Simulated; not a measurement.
Nudged elastic band run: H2W8C8S

input.yaml

```yaml
crystal:
  lattice:
    - [5.813, 0.0, 0.0]
    - [-2.9065, 5.034206, 0.0]
    - [0.0, 0.0, 17.2549]
  atoms:
    - { symbol: W, position: [0.0, 0.0, 0.0579546] }
    - { symbol: C, position: [0.33412721, 0.16551288, 0.13238305] }
    - { symbol: W, position: [0.00130207, 0.00217646, 0.22130061] }
    - { symbol: C, position: [0.33651223, 0.18505408, 0.28358135] }
    - { symbol: W, position: [0.0, 0.5, 0.0579546] }
    - { symbol: C, position: [0.33426635, 0.66880053, 0.13364803] }
    - { symbol: W, position: [0.00121786, 0.50640909, 0.2187222] }
    - { symbol: C, position: [0.33528306, 0.66262634, 0.29107152] }
    - { symbol: W, position: [0.5, 0.0, 0.0579546] }
    - { symbol: C, position: [0.83153477, 0.16603605, 0.13252249] }
    - { symbol: W, position: [0.50161774, 0.00520349, 0.2209685] }
    - { symbol: C, position: [0.84598253, 0.18601838, 0.28254591] }
    - { symbol: W, position: [0.5, 0.5, 0.0579546] }
    - { symbol: C, position: [0.83391011, 0.66766169, 0.13333794] }
    - { symbol: W, position: [0.50414403, 0.50486882, 0.21870214] }
    - { symbol: C, position: [0.83417807, 0.668622, 0.2906495] }
    - { symbol: S, position: [0.38682719, 0.72763424, 0.3870219] }
    - { symbol: H, position: [0.84049138, 0.687082, 0.35405797] }
    - { symbol: H, position: [0.25957578, 0.87190051, 0.39398984] }
basis:
  ecutwfc: 420.0
kpoints:
  mp_grid: { grid: [3, 3, 1] }
hamiltonian:
  xc: lda
  pseudopotentials: { kind: paw, paw: { folder: soft_1 } }
scf:
  occupations: { method: gaussian, width: 0.05 }
  lower_state_search: "off"
neb:
  images: 5
  f_tol: 0.03
  initial_path: idpp
  max_iterations: 80
  constraints: [{ sites: [0, 4, 8, 12] }]
  final_atoms:
    - { symbol: W, position: [0.0, 0.0, 0.05795455] }
    - { symbol: C, position: [0.3344435, 0.1683841, 0.1325024] }
    - { symbol: W, position: [0.0008969, -0.00136157, 0.22129966] }
    - { symbol: C, position: [0.34012335, 0.15405902, 0.28253441] }
    - { symbol: W, position: [-2.0e-08, 0.49999997, 0.05795455] }
    - { symbol: C, position: [0.33449362, 0.66571509, 0.13366319] }
    - { symbol: W, position: [0.0007087, 0.49582343, 0.21870268] }
    - { symbol: C, position: [0.32737661, 0.66426277, 0.29107314] }
    - { symbol: W, position: [0.5, 0.0, 0.05795455] }
    - { symbol: C, position: [0.83370309, 0.1661004, 0.13335] }
    - { symbol: W, position: [0.50517671, -0.00126983, 0.21871475] }
    - { symbol: C, position: [0.83437255, 0.16582324, 0.29062551] }
    - { symbol: W, position: [0.49999998, 0.49999997, 0.05795455] }
    - { symbol: C, position: [0.83140838, 0.66588989, 0.13235891] }
    - { symbol: W, position: [0.50357338, 0.4983394, 0.22095354] }
    - { symbol: C, position: [0.84847556, 0.66342009, 0.28359477] }
    - { symbol: S, position: [0.34013789, 0.61296214, 0.3870469] }
    - { symbol: H, position: [0.84657857, 1.15930487, 0.35404162] }
    - { symbol: H, position: [0.61175773, 0.73809666, 0.39400755] }
  order_check: true
```

Run as:

```bash
$ dft run input.yaml --threads 4 --pin off --max-ram 10240MiB --backend cpu --events-out ev --progress --plain --runs-dir out
```

Output, in part (warnings, iteration lines):

```
NEB end point (image 0): max|allowed force component| = 1.815e-2 eV/Å (the criterion of neb.relax_end_points is 1.000e-2)
NEB end point (image 6): max|allowed force component| = 1.061e-2 eV/Å (the criterion of neb.relax_end_points is 1.000e-2)
NEB iter   1: max|band force component| = 4.188e0 eV/Å  barrier→ = 3.7002 eV  barrier← = 3.7002 eV  Δτ_max = 0.2000 Å  (98 SCF iters)
NEB iter   2: max|band force component| = 2.763e0 eV/Å  barrier→ = 2.9272 eV  barrier← = 2.9272 eV  Δτ_max = 0.2000 Å  (59 SCF iters)
NEB iter   3: max|band force component| = 6.316e0 eV/Å  barrier→ = 2.2862 eV  barrier← = 2.2862 eV  Δτ_max = 0.1019 Å  (56 SCF iters)
NEB iter   4: max|band force component| = 2.119e0 eV/Å  barrier→ = 1.9028 eV  barrier← = 1.9028 eV  Δτ_max = 0.2000 Å  (49 SCF iters)
NEB iter   5: max|band force component| = 1.521e0 eV/Å  barrier→ = 1.2149 eV  barrier← = 1.2149 eV  Δτ_max = 0.2000 Å  (43 SCF iters)
NEB iter   6: max|band force component| = 1.238e0 eV/Å  barrier→ = 0.8907 eV  barrier← = 0.8906 eV  Δτ_max = 0.2000 Å  (45 SCF iters)
NEB iter   7: max|band force component| = 1.113e0 eV/Å  barrier→ = 1.0952 eV  barrier← = 1.0952 eV  Δτ_max = 0.1990 Å  (44 SCF iters)
NEB iter   8: max|band force component| = 1.177e0 eV/Å  barrier→ = 1.2446 eV  barrier← = 1.2445 eV  CI = image 2  Δτ_max = 0.2000 Å  (46 SCF iters)
NEB iter   9: max|band force component| = 7.285e-1 eV/Å  barrier→ = 1.3997 eV  barrier← = 1.3997 eV  CI = image 2  Δτ_max = 0.1945 Å  (42 SCF iters)
NEB iter  10: max|band force component| = 6.496e-1 eV/Å  barrier→ = 1.3516 eV  barrier← = 1.3516 eV  CI = image 2  Δτ_max = 0.0711 Å  (42 SCF iters)
NEB iter  11: max|band force component| = 1.678e-1 eV/Å  barrier→ = 1.3094 eV  barrier← = 1.3094 eV  CI = image 2  Δτ_max = 0.0462 Å  (40 SCF iters)
NEB iter  12: max|band force component| = 9.630e-2 eV/Å  barrier→ = 1.3043 eV  barrier← = 1.3043 eV  CI = image 2  Δτ_max = 0.0361 Å  (40 SCF iters)
NEB iter  13: max|band force component| = 3.015e-2 eV/Å  barrier→ = 1.3028 eV  barrier← = 1.3028 eV  CI = image 2  Δτ_max = 0.0199 Å  (33 SCF iters)
NEB iter  14: max|band force component| = 1.013e-2 eV/Å  barrier→ = 1.3023 eV  barrier← = 1.3023 eV  CI = image 2  CI's point: of a kind that is not told: the force calls were inconclusive, a negative curvature could not be distinguished from the path's own, the only one lies far off the path, or fixed occupations may fill a level only in part  Δτ_max = 0.0000 Å  (459 SCF iters)
```

It converged. By the program's own check the climbing image is of a kind that is not told: the force calls were inconclusive, a negative curvature could not be distinguished from the path's own, the only one lies far off the path, or fixed occupations may fill a level only in part (lowest curvatures found: -9.45 and 0.25 eV/Å²). Limits of this set-up: coarse k mesh, thin slab, slab without dipole correction, no dispersion correction for a molecule that may bind weakly, PAW files made for another functional.

Final band (atoms are numbered from 1 in the order of the input):

```tsv
image	path coordinate (Å)	energy (eV)	C16–H18 (Å)	C12–H18 (Å)
0	0.00	0.00	1.10	3.14
1	0.86	0.28	1.12	2.49
2	1.72	1.30	1.55	1.54
3	2.60	0.32	2.53	1.11
4	3.48	0.11	3.15	1.10
5	4.37	0.06	3.15	1.10
6	5.25	0.00	3.13	1.10
```

Time of the run: 19 min on 4 threads of Arm Neoverse V1, on a shared host, peak memory 2.6 GiB.
